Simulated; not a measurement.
**ZrCH6SO3 (singlet): from a generated start to a stationary point**

Aim: relax a generated start of ZrCH6SO3 (singlet) and see which bonds hold.

Computed with an electronic-structure code, Gaussian basis. Level: RKS PBE0/def2-SVP.

## (1) Where the work starts

12 atoms, charge 0, spin multiplicity 1.

Atoms are counted from 1 here; the program's logs count them from 0.

Bond lengths: C1–O2 1.409 Å, C1–Zr3 2.779 Å, C1–H7 1.099 Å, C1–H8 1.112 Å, C1–H9 1.105 Å, O2–Zr3 1.879 Å, Zr3–O4 1.875 Å, Zr3–O5 1.874 Å, Zr3–S6 2.453 Å, Zr3–H11 2.611 Å, O4–H10 0.963 Å, O5–H11 0.964 Å, S6–H12 1.345 Å. Angles: O2–C1–Zr3 37.9°, O2–C1–H7 108.9°, O2–C1–H8 111.1°, O2–C1–H9 110.2°, Zr3–C1–H7 143.2°, Zr3–C1–H8 81.0°, Zr3–C1–H9 100.6°, H7–C1–H8 108.8°, H7–C1–H9 108.6°, H8–C1–H9 109.2°, C1–O2–Zr3 114.6°, C1–Zr3–O2 27.5°, C1–Zr3–O4 138.7°, C1–Zr3–O5 95.3°, C1–Zr3–S6 81.9°, C1–Zr3–H11 87.1°, O2–Zr3–O4 114.4°, O2–Zr3–O5 106.2° and more.

The start is a generated structure. Sticks and bond lists go by distance. No spin-orbit coupling is included. Elements past krypton take def2 core potentials. 

## (2) The run

Input file in.yaml:

```yaml
crystal:
  periodic: [false, false, false]
  atoms:
    - {symbol: C, position_ang: [-0.222750, -1.283920, 1.414870]}
    - {symbol: O, position_ang: [0.778820, -0.845390, 0.525960]}
    - {symbol: Zr, position_ang: [0.207000, 0.430210, -0.729390]}
    - {symbol: O, position_ang: [1.578680, 1.506850, -1.419570]}
    - {symbol: O, position_ang: [-0.939150, -0.471610, -1.905910]}
    - {symbol: S, position_ang: [-1.061170, 1.971580, 0.696200]}
    - {symbol: H, position_ang: [0.079310, -2.248960, 1.844570]}
    - {symbol: H, position_ang: [-1.194520, -1.414510, 0.890180]}
    - {symbol: H, position_ang: [-0.348970, -0.555440, 2.236550]}
    - {symbol: H, position_ang: [1.987520, 1.629630, -2.282980]}
    - {symbol: H, position_ang: [-0.927290, -1.378980, -2.231870]}
    - {symbol: H, position_ang: [0.062540, 2.660540, 0.961390]}
basis:
  gaussian: {orbitals: def2-SVP}
hamiltonian: {xc: pbe0}
relax: {f_tol: 0.01, max_steps: 150}
```

Started as:

```
$ dft run in.yaml --threads 1 --pin off --events-out ev --progress --plain --max-ram 16896MiB --backend cuda --devices 0, --max-vram 18GiB
```

Standard output, shortened:

```text
Functional definition: PBE0
  name "PBE0"
  cite "Adamo & Barone, J. Chem. Phys. 110, 6158 (1999) doi:10.1063/1.478522"
  cite "Perdew, Burke & Ernzerhof, Phys. Rev. Lett. 77, 3865 (1996) doi:10.1103/PhysRevLett.77.3865"
  parent pbe
[...]
1441 factors; integrals over basis functions are off by at most 2.5e-4 eV
[...]
mean field -19376.52541436 eV, -712.0741750970 hartree, gradient 1.9e-5 eV, S^2 0.000000; 0 other end points of the search recorded, 0 dependent functions left out
[...]
reference -19376.52548160 eV, -712.0741775682 hartree; 32, 32 occupied and 103, 103 virtual orbitals, 1441 factors
relax step   1: F+E_penalty+E_count = -19376.52541436 eV  Δ(F+E_penalty+E_count) = +0.000e0 eV  max|allowed force component| = 1.766e0 eV/Å  Δτ_max = 0.0000 Å  (30 SCF iters, accepted)
[...]
relax step   8: F+E_penalty+E_count = -19377.24208285 eV  Δ(F+E_penalty+E_count) = -1.240e-2 eV  max|allowed force component| = 6.466e-1 eV/Å  Δτ_max = 0.1934 Å  (31 SCF iters, accepted)
[...]
relax step  15: F+E_penalty+E_count = -19377.27931804 eV  Δ(F+E_penalty+E_count) = -8.511e-5 eV  max|allowed force component| = 8.306e-3 eV/Å  Δτ_max = 0.0123 Å  (25 SCF iters, accepted)
[...]
relax step  22: F+E_penalty+E_count = -19377.28059850 eV  Δ(F+E_penalty+E_count) = -2.129e-4 eV  max|allowed force component| = 6.277e-2 eV/Å  Δτ_max = 0.0633 Å  (31 SCF iters, accepted)
[...]
1441 factors; integrals over basis functions are off by at most 4.0e-4 eV
mean field -19377.28193280 eV, -712.1019766369 hartree, gradient 1.5e-5 eV, S^2 0.000000; 1 other end points of the search recorded, 0 dependent functions left out
[...]
reference -19377.28200092 eV, -712.1019791404 hartree; 32, 32 occupied and 103, 103 virtual orbitals, 1441 factors
Total energy: -19377.28200092 eV, -712.1019791404 hartree
Atom 0 at     0.019901    -1.529127     1.719568 Å, force    -0.000204    -0.006215     0.006877 eV/Å
Atom 1 at    -0.023194    -0.640840     0.660830 Å, force     0.001400     0.002836    -0.003550 eV/Å
Atom 2 at    -0.100551     0.561168    -0.826665 Å, force    -0.002154    -0.000869     0.001375 eV/Å
Atom 3 at     1.692017     0.961015    -1.378736 Å, force     0.000536     0.001554     0.000358 eV/Å
Atom 4 at    -1.189227    -0.140509    -2.236475 Å, force     0.001096    -0.001680    -0.000341 eV/Å
Atom 5 at    -1.221884     2.662208    -0.105003 Å, force     0.003592     0.001289     0.002305 eV/Å
Atom 6 at     1.054370    -1.863309     1.916829 Å, force    -0.004451     0.002422    -0.000647 eV/Å
Atom 7 at    -0.593283    -2.424609     1.513558 Å, force     0.003045     0.003734     0.000531 eV/Å
Atom 8 at    -0.366867    -1.060214     2.641784 Å, force     0.000796    -0.002075    -0.003958 eV/Å
Atom 9 at     2.578153     1.100697    -1.707811 Å, force     0.000173    -0.000856    -0.000725 eV/Å
Atom 10 at    -1.630152    -0.606655    -2.945399 Å, force    -0.000823     0.001375     0.000355 eV/Å
Atom 11 at    -0.219262     2.980174     0.747521 Å, force    -0.003005    -0.001515    -0.002579 eV/Å
Dipole moment:     0.451006    -0.600605    -0.132178 e Å
```

Run time: 62 s. Hardware: 1 × NVIDIA H100 80GB HBM3 with 1 thread of AMD EPYC 7R13 (Zen 3), shared host; peak host memory 0.9 GiB.

Relaxation path:

```
step  energy from step 1 (eV)  largest force component (eV/Å)
   1                   0.0000                          1.7655
   2                  -0.3582                          0.4885
   3                  -0.4262                          0.5327
   4                  -0.4956                          0.6331
   5                  -0.5584                          0.7908
   6                  -0.6506                          0.6184
   7                  -0.7043                          0.2352
   8                  -0.7167                          0.6466
   9                  -0.7494                          0.0654
  10                  -0.7499                          0.0603
  11                  -0.7506                          0.1295
  12                  -0.7523                          0.1028
  13                  -0.7531                          0.0307
  14                  -0.7538                          0.0089
  15                  -0.7539                          0.0083
  16                  -0.7540                          0.0284
  17                  -0.7542                          0.0332
  18                  -0.7544                          0.0614
  19                  -0.7546                          0.0504
  20                  -0.7543                          0.1045
  21                  -0.7550                          0.0327
  22                  -0.7552                          0.0628
  23                  -0.7554                          0.0276
  24                  -0.7557                          0.0264
  25                  -0.7557                          0.0786
  26                  -0.7560                          0.0199
  27                  -0.7561                          0.0013
  28                  -0.7563                          0.0253
  29                  -0.7563                          0.0451
  30                  -0.7564                          0.0214
  31                  -0.7565                          0.0069
```

The force was under the threshold of 0.01 eV/Å already at step 14, but the program went on to step 31.

Distances of close pairs at the start and the end, largest changes first:

```
   bond  before (Å)  after (Å)  change (Å)
 C1–Zr3       2.779      3.297      +0.518
Zr3–H11       2.611      2.862      +0.251
 Zr3–O4       1.875      1.918      +0.042
 Zr3–O5       1.874      1.914      +0.041
 Zr3–S6       2.453      2.488      +0.036
 O2–Zr3       1.879      1.914      +0.035
  C1–O2       1.409      1.383      -0.026
 S6–H12       1.345      1.354      +0.009
```

Mulliken charges at the end point, from the report:

```
atom  value (e)
  C1       0.14
  O2      -0.54
 Zr3       1.05
  O4      -0.45
  O5      -0.45
  S6      -0.38
  H7       0.04
  H8       0.04
  H9       0.05
 H10       0.20
 H11       0.20
 H12       0.10
```

At the end: Bond lengths: C1–O2 1.383 Å, C1–H7 1.105 Å, C1–H8 1.105 Å, C1–H9 1.105 Å, O2–Zr3 1.914 Å, Zr3–O4 1.918 Å, Zr3–O5 1.914 Å, Zr3–S6 2.488 Å, O4–H10 0.956 Å, O5–H11 0.956 Å, S6–H12 1.354 Å. Angles: O2–C1–H7 111.1°, O2–C1–H8 111.1°, O2–C1–H9 110.8°, H7–C1–H8 107.9°, H7–C1–H9 107.9°, H8–C1–H9 107.8°, C1–O2–Zr3 178.8°, O2–Zr3–O4 108.5°, O2–Zr3–O5 111.4°, O2–Zr3–S6 108.8°, O4–Zr3–O5 113.3°, O4–Zr3–S6 109.2°, O5–Zr3–S6 105.5°, Zr3–O4–H10 175.2°, Zr3–O5–H11 170.7°, Zr3–S6–H12 92.7°.

## (3) Summary of results

```
                  quantity           value
                     steps              31
             energy gained        0.757 eV
shift from the start (rms)         0.858 Å
              total energy  -19377.2820 eV
             dipole moment          3.66 D
```

What this shows: No vibrations were run, so this is a stationary point, not a proven minimum, and this spin need not be the ground state's.
